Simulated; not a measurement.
# C: freezing in a mode, part 2 of 2

This session takes C and sets out to freeze in mode 4 at growing amplitude.

DFT r2SCAN, scalar-relativistic, plane waves, PAW. Earlier steps stand in the parts before.

### Step 8. Point x = 0.263 Å

input.yaml reads:

```yaml
crystal:
  lattice:
    - [-2.4291088834, 2.4291088834, 2.4291088834]
    - [2.4291088834, -2.4291088834, 2.4291088834]
    - [2.4291088834, 2.4291088834, -2.4291088834]
  atoms:
    - { symbol: C, position: [0.3695722372, 0.0661756109, 0.0661756109] }
    - { symbol: C, position: [0.6304277628, 0.6966033738, 0.6966033738] }
    - { symbol: C, position: [0.0, 0.3033966262, -0.0661756109] }
    - { symbol: C, position: [0.0, -0.0661756109, 0.3033966262] }
    - { symbol: C, position: [0.0, 0.6524862998, -0.0661756109] }
    - { symbol: C, position: [0.2813380892, 0.3475137002, 0.3475137002] }
    - { symbol: C, position: [0.7186619108, 0.0661756109, 0.0661756109] }
    - { symbol: C, position: [0.0, -0.0661756109, 0.6524862998] }
basis:
  ecutwfc: 500
kpoints:
  mp_grid: { grid: [8, 8, 8] }
hamiltonian:
  xc: r2scan
scf:
  occupations: { method: gaussian, width: 0.05 }
output:
  forces: true
  stress: true
  eigenvalues: true
```

Started as:

```console
> dft run input.yaml --threads 2 --pin off --max-ram 5120MiB --backend cpu --events-out ev --progress --plain --runs-dir out
```

What it wrote, cut to the lines that bear on the results:

```text
Warning: RAYON_NUM_THREADS=2 ignored (pool sized by the plan → 2); use --threads N
[...]
Pseudopotentials: kind: paw
Pseudopotential: C, paw, valence charge 4, recommended cutoff 500 eV (meta_gga), C.paw
Functional definition: r2SCAN
[...]
Crystal: 8 atoms, lattice volume = 57.333 Å³
Basis set: ecut = 500 eV, 1481 PW (Γ), exchange–correlation on 128×128×128 points (64 copies of the dense FFT grid, shifted against one another)
Bands: 24, of which v1, the nominal top of the filled ones, is band 16 counted from 1 (15 counted from 0)
Symmetry: 8 space group operations
Space group: I-42m (ITA 121), of the structure as read, at distance tolerance 3.9e-5 Å
k-points: 59 of 512 (time reversal used)
[...]
SCF iter   1: F=—  HF=-2000.829515 eV  |F-HF|=—  |Δ(HF+E_count)|=         —  Δρ=1.41e-2  dr2=7.16e-2  dr2_τ=1.21e0  ethr=1.77e-3  ⟨swp⟩=6.2  Hψ=6963  notcnv=0  defer=9
[...]
SCF iter   7: F=-2001.021971 eV  HF=-2001.021971 eV  |F-HF|=9.71e-9  |Δ(HF+E_count)|=   5.38e-7  Δρ=8.18e-6  dr2=9.84e-9  dr2_τ=1.08e-9  ethr=3.13e-10  ⟨swp⟩=9.1  Hψ=6608  notcnv=0
[...]
SCF converged after 7 iterations
Free energy (F): -2001.021971 eV
[...]
E sigma→0 (E₀):  -2001.021971 eV
Fermi energy:    11.415825 eV
[...]
--- Forces (eV/Å), atoms counted from 1 ---
  atom   1  C     -3.66413435    -1.49463218    -1.49463218
  atom   2  C     -3.66413435     1.49463218     1.49463218
  atom   3  C      3.66413435     1.49463218    -1.49463218
  atom   4  C      3.66413435    -1.49463218     1.49463218
  atom   5  C      4.64641346     2.50104643    -2.50104643
  atom   6  C     -4.64641346     2.50104643     2.50104643
  atom   7  C     -4.64641346    -2.50104643    -2.50104643
  atom   8  C      4.64641346    -2.50104643     2.50104643
[...]
--- Stress (GPa, compression-positive) ---
      -33.695246      -0.000000       0.000000
       -0.000000       0.825183       0.000000
        0.000000       0.000000       0.825183
  P = ⅓ Tr σ = -10.6816 GPa (-106.816 kbar)
--- Band table (eV; the first three rows and the last of 59) ---
[... band rows left out ...]
[...]
```

Wall time 8.2 s (2 threads of Arm Neoverse V2, shared host); peak memory 0.44 GiB.

### Step 9. Point x = 0.188 Å

input.yaml reads:

```yaml
crystal:
  lattice:
    - [-2.4291088834, 2.4291088834, 2.4291088834]
    - [2.4291088834, -2.4291088834, 2.4291088834]
    - [2.4291088834, 2.4291088834, -2.4291088834]
  atoms:
    - { symbol: C, position: [0.3569673589, 0.0472682935, 0.0472682935] }
    - { symbol: C, position: [0.6430326411, 0.6903009346, 0.6903009346] }
    - { symbol: C, position: [0.0, 0.3096990654, -0.0472682935] }
    - { symbol: C, position: [0.0, -0.0472682935, 0.3096990654] }
    - { symbol: C, position: [0.0, 0.658788739, -0.0472682935] }
    - { symbol: C, position: [0.2939429675, 0.341211261, 0.341211261] }
    - { symbol: C, position: [0.7060570325, 0.0472682935, 0.0472682935] }
    - { symbol: C, position: [0.0, -0.0472682935, 0.658788739] }
basis:
  ecutwfc: 500
kpoints:
  mp_grid: { grid: [8, 8, 8] }
hamiltonian:
  xc: r2scan
scf:
  occupations: { method: gaussian, width: 0.05 }
output:
  forces: true
  stress: true
  eigenvalues: true
```

Started as:

```console
> dft run input.yaml --threads 2 --pin off --max-ram 5120MiB --backend cpu --events-out ev --progress --plain --runs-dir out
```

What it wrote, cut to the lines that bear on the results:

```text
Warning: RAYON_NUM_THREADS=2 ignored (pool sized by the plan → 2); use --threads N
[...]
[... 3 set-up lines as earlier in the session ...]
[...]
Crystal: 8 atoms, lattice volume = 57.333 Å³
Basis set: ecut = 500 eV, 1481 PW (Γ), exchange–correlation on 128×128×128 points (64 copies of the dense FFT grid, shifted against one another)
Bands: 24, of which v1, the nominal top of the filled ones, is band 16 counted from 1 (15 counted from 0)
[... 2 set-up lines as earlier in the session ...]
k-points: 59 of 512 (time reversal used)
[...]
SCF iter   1: F=—  HF=-2003.544465 eV  |F-HF|=—  |Δ(HF+E_count)|=         —  Δρ=1.34e-2  dr2=6.22e-2  dr2_τ=1.33e0  ethr=1.77e-3  ⟨swp⟩=6.5  Hψ=7136  notcnv=0  defer=4
[...]
SCF iter   7: F=-2003.743068 eV  HF=-2003.743068 eV  |F-HF|=1.55e-8  |Δ(HF+E_count)|=   1.50e-7  Δρ=1.01e-5  dr2=1.63e-8  dr2_τ=1.36e-9  ethr=3.13e-10  ⟨swp⟩=8.7  Hψ=6442  notcnv=0
[...]
SCF converged after 7 iterations
Free energy (F): -2003.743068 eV
[...]
E sigma→0 (E₀):  -2003.743068 eV
Fermi energy:    11.357420 eV
[...]
--- Forces (eV/Å), atoms counted from 1 ---
  atom   1  C     -3.00737820    -1.35977853    -1.35977853
  atom   2  C     -3.00737820     1.35977853     1.35977853
  atom   3  C      3.00737820     1.35977853    -1.35977853
  atom   4  C      3.00737820    -1.35977853     1.35977853
  atom   5  C      3.49609372     1.83169670    -1.83169670
  atom   6  C     -3.49609372     1.83169670     1.83169670
  atom   7  C     -3.49609372    -1.83169670    -1.83169670
  atom   8  C      3.49609372    -1.83169670     1.83169670
[...]
--- Stress (GPa, compression-positive) ---
      -18.110504      -0.000000       0.000000
       -0.000000       0.239394       0.000000
        0.000000       0.000000       0.239394
  P = ⅓ Tr σ = -5.8772 GPa (-58.772 kbar)
--- Band table (eV; the first three rows and the last of 59) ---
[... band rows left out ...]
[...]
```

Wall time 8.2 s (2 threads of Arm Neoverse V2, shared host); peak memory 0.44 GiB.

### Step 10. Point x = 0.113 Å

input.yaml reads:

```yaml
crystal:
  lattice:
    - [-2.4291088834, 2.4291088834, 2.4291088834]
    - [2.4291088834, -2.4291088834, 2.4291088834]
    - [2.4291088834, 2.4291088834, -2.4291088834]
  atoms:
    - { symbol: C, position: [0.3443624806, 0.0283609761, 0.0283609761] }
    - { symbol: C, position: [0.6556375194, 0.6839984955, 0.6839984955] }
    - { symbol: C, position: [0.0, 0.3160015045, -0.0283609761] }
    - { symbol: C, position: [0.0, -0.0283609761, 0.3160015045] }
    - { symbol: C, position: [0.0, 0.6650911781, -0.0283609761] }
    - { symbol: C, position: [0.3065478458, 0.3349088219, 0.3349088219] }
    - { symbol: C, position: [0.6934521542, 0.0283609761, 0.0283609761] }
    - { symbol: C, position: [0.0, -0.0283609761, 0.6650911781] }
basis:
  ecutwfc: 500
kpoints:
  mp_grid: { grid: [8, 8, 8] }
hamiltonian:
  xc: r2scan
scf:
  occupations: { method: gaussian, width: 0.05 }
output:
  forces: true
  stress: true
  eigenvalues: true
```

Started as:

```console
> dft run input.yaml --threads 2 --pin off --max-ram 5120MiB --backend cpu --events-out ev --progress --plain --runs-dir out
```

What it wrote, cut to the lines that bear on the results:

```text
Warning: RAYON_NUM_THREADS=2 ignored (pool sized by the plan → 2); use --threads N
[...]
[... 3 set-up lines as earlier in the session ...]
[...]
Crystal: 8 atoms, lattice volume = 57.333 Å³
Basis set: ecut = 500 eV, 1481 PW (Γ), exchange–correlation on 128×128×128 points (64 copies of the dense FFT grid, shifted against one another)
Bands: 24, of which v1, the nominal top of the filled ones, is band 16 counted from 1 (15 counted from 0)
[... 2 set-up lines as earlier in the session ...]
k-points: 59 of 512 (time reversal used)
[...]
SCF iter   1: F=—  HF=-2005.492295 eV  |F-HF|=—  |Δ(HF+E_count)|=         —  Δρ=1.32e-2  dr2=6.50e-2  dr2_τ=1.43e0  ethr=1.77e-3  ⟨swp⟩=6.3  Hψ=7144  notcnv=0  defer=4
[...]
SCF iter   7: F=-2005.692349 eV  HF=-2005.692349 eV  |F-HF|=4.16e-9  |Δ(HF+E_count)|=   2.92e-8  Δρ=5.13e-6  dr2=4.38e-9  dr2_τ=4.31e-10  ethr=3.13e-10  ⟨swp⟩=8.6  Hψ=6136  notcnv=0
[...]
SCF converged after 7 iterations
Free energy (F): -2005.692349 eV
[...]
E sigma→0 (E₀):  -2005.692349 eV
Fermi energy:    11.164243 eV
[...]
--- Forces (eV/Å), atoms counted from 1 ---
  atom   1  C     -1.95904945    -0.93578335    -0.93578335
  atom   2  C     -1.95904945     0.93578335     0.93578335
  atom   3  C      1.95904945     0.93578335    -0.93578335
  atom   4  C      1.95904945    -0.93578335     0.93578335
  atom   5  C      2.12279736     1.09129821    -1.09129821
  atom   6  C     -2.12279736     1.09129821     1.09129821
  atom   7  C     -2.12279736    -1.09129821    -1.09129821
  atom   8  C      2.12279736    -1.09129821     1.09129821
[...]
--- Stress (GPa, compression-positive) ---
       -6.659412      -0.000000      -0.000000
       -0.000000      -0.028264       0.000000
        0.000000       0.000000      -0.028264
  P = ⅓ Tr σ = -2.2386 GPa (-22.386 kbar)
--- Band table (eV; the first three rows and the last of 59) ---
[... band rows left out ...]
[...]
```

Wall time 8 s (2 threads of Arm Neoverse V2, shared host); peak memory 0.44 GiB.

### Step 11. x = 0.037 Å

input.yaml reads:

```yaml
crystal:
  lattice:
    - [-2.4291088834, 2.4291088834, 2.4291088834]
    - [2.4291088834, -2.4291088834, 2.4291088834]
    - [2.4291088834, 2.4291088834, -2.4291088834]
  atoms:
    - { symbol: C, position: [0.3317576023, 0.0094536587, 0.0094536587] }
    - { symbol: C, position: [0.6682423977, 0.6776960564, 0.6776960564] }
    - { symbol: C, position: [0.0, 0.3223039436, -0.0094536587] }
    - { symbol: C, position: [0.0, -0.0094536587, 0.3223039436] }
    - { symbol: C, position: [0.0, 0.6713936172, -0.0094536587] }
    - { symbol: C, position: [0.3191527241, 0.3286063828, 0.3286063828] }
    - { symbol: C, position: [0.6808472759, 0.0094536587, 0.0094536587] }
    - { symbol: C, position: [0.0, -0.0094536587, 0.6713936172] }
basis:
  ecutwfc: 500
kpoints:
  mp_grid: { grid: [8, 8, 8] }
hamiltonian:
  xc: r2scan
scf:
  occupations: { method: gaussian, width: 0.05 }
output:
  forces: true
  stress: true
  eigenvalues: true
```

Started as:

```console
> dft run input.yaml --threads 2 --pin off --max-ram 5120MiB --backend cpu --events-out ev --progress --plain --runs-dir out
```

What it wrote, cut to the lines that bear on the results:

```text
[...]
SCF converged after 6 iterations
Free energy (F): -2006.699921 eV
[...]
E sigma→0 (E₀):  -2006.699921 eV
Fermi energy:    11.045414 eV
[...]
--- Forces (eV/Å), atoms counted from 1 ---
  atom   1  C     -0.68615563    -0.33515591    -0.33515591
  atom   2  C     -0.68615563     0.33515591     0.33515591
  atom   3  C      0.68615563     0.33515591    -0.33515591
  atom   4  C      0.68615563    -0.33515591     0.33515591
  atom   5  C      0.69822063     0.35645324    -0.35645324
  atom   6  C     -0.69822063     0.35645324     0.35645324
  atom   7  C     -0.69822063    -0.35645324    -0.35645324
  atom   8  C      0.69822063    -0.35645324     0.35645324
[...]
--- Stress (GPa, compression-positive) ---
       -0.733896      -0.000000      -0.000000
       -0.000000      -0.003022       0.000000
       -0.000000       0.000000      -0.003022
  P = ⅓ Tr σ = -0.2466 GPa (-2.466 kbar)
--- Band table (eV; the first three rows and the last of 59) ---
  k-point 0: bands = ["-12.6037", "-4.1232", "-4.1122", "-4.1122", "-3.2476", "-3.2476", "-3.2470", "-2.5058", "3.2981", "3.2981", "3.3295", "4.0019", "4.0211", "9.0543", "9.1152", "9.1152", "13.6690", "13.6690", "13.6999", "17.6665", "18.0667", "18.2667", "19.3069"]
[...]
```

It took 7.5 s on 2 threads of Arm Neoverse V2, shared host; peak memory 0.44 GiB.

### Step 12. Results of the scan

All points in order; energies are free energies above the reference cell:

```
 x (Å)  ΔE (meV/cell)  force along the mode (eV/Å)  pressure (GPa)  gap on the mesh (eV)
-0.300         7361.9                       42.586           -13.4                  0.76
-0.150         1999.3                       26.082            -3.9                  2.77
 0.000            0.0                        0.000             0.0                  3.19
 0.037          127.3                       -6.781            -0.2                  3.16
 0.075          507.4                      -13.468            -1.0                  3.09
 0.113         1134.8                      -19.952            -2.2                  2.96
 0.188         3084.1                      -31.664            -5.9                  2.52
 0.225         4364.3                      -36.458            -8.2                  2.13
 0.263         5805.2                      -40.192           -10.7                  1.49
```

Not run, since symmetry makes them alike: 0.300 repeats -0.300, -0.225 repeats 0.225, 0.150 repeats -0.150, -0.075 repeats 0.075. Energy, pressure and gap are the same there.

### Step 13. Summary of results

What follows sums up all 2 parts.

| quantity | value |
| --- | --- |
| harmonic wavenumber of the mode | 716 cm⁻¹ |
| the same from the force at an amplitude of 0.037 Å | 715 cm⁻¹ |

In words: The force at the smallest amplitude gives 715 cm⁻¹ against 716 cm⁻¹ from the phonon run, so the curve is close to a parabola there. No sampled point lies below the undisturbed cell. The gap on the mesh stays between 0.76 and 3.19 eV.
